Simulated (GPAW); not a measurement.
The system is HgS.

```
Hg S
1.0
     3.64617    0.00000    0.00000
    -1.82308    3.15767    0.00000
     0.00000    0.00000    5.86498
Hg S
1 1
Direct
  0.33333 0.66667 0.00000
  0.66667 0.33333 0.50000
```

The cell was built by a generator and needn't be a form met in nature.

Base run:

| Item | Value |
| --- | --- |
| Program | GPAW 26.7.0 |
| Functional | revPBE |
| Potentials or basis | the program's PAW data sets (release 1.2.1) made for this functional |
| Cutoff | 600 eV |
| Basis | pw |
| k mesh | 8 × 8 × 5 |
| Occupations | fermi-dirac, width 0.05 eV |
| Spin | no spin polarisation |

Its results: pressure -5.1 GPa.

The run is repeated on the same cell with these changes: functional from revPBE to BLYP; potentials or basis from the program's PAW data sets (release 1.2.1) made for this functional to PAW data sets generated in the run's folder for this functional. What comes out?

Pressure -4.2 GPa.

Wall times with 2 atoms in the input: revPBE band structure, 75 s; BLYP band structure, 93 s. They ran on one thread of Arm Neoverse V1. The times give a sense of scale, and aren't a controlled comparison. The hosts were shared with other jobs, which can slow a run.
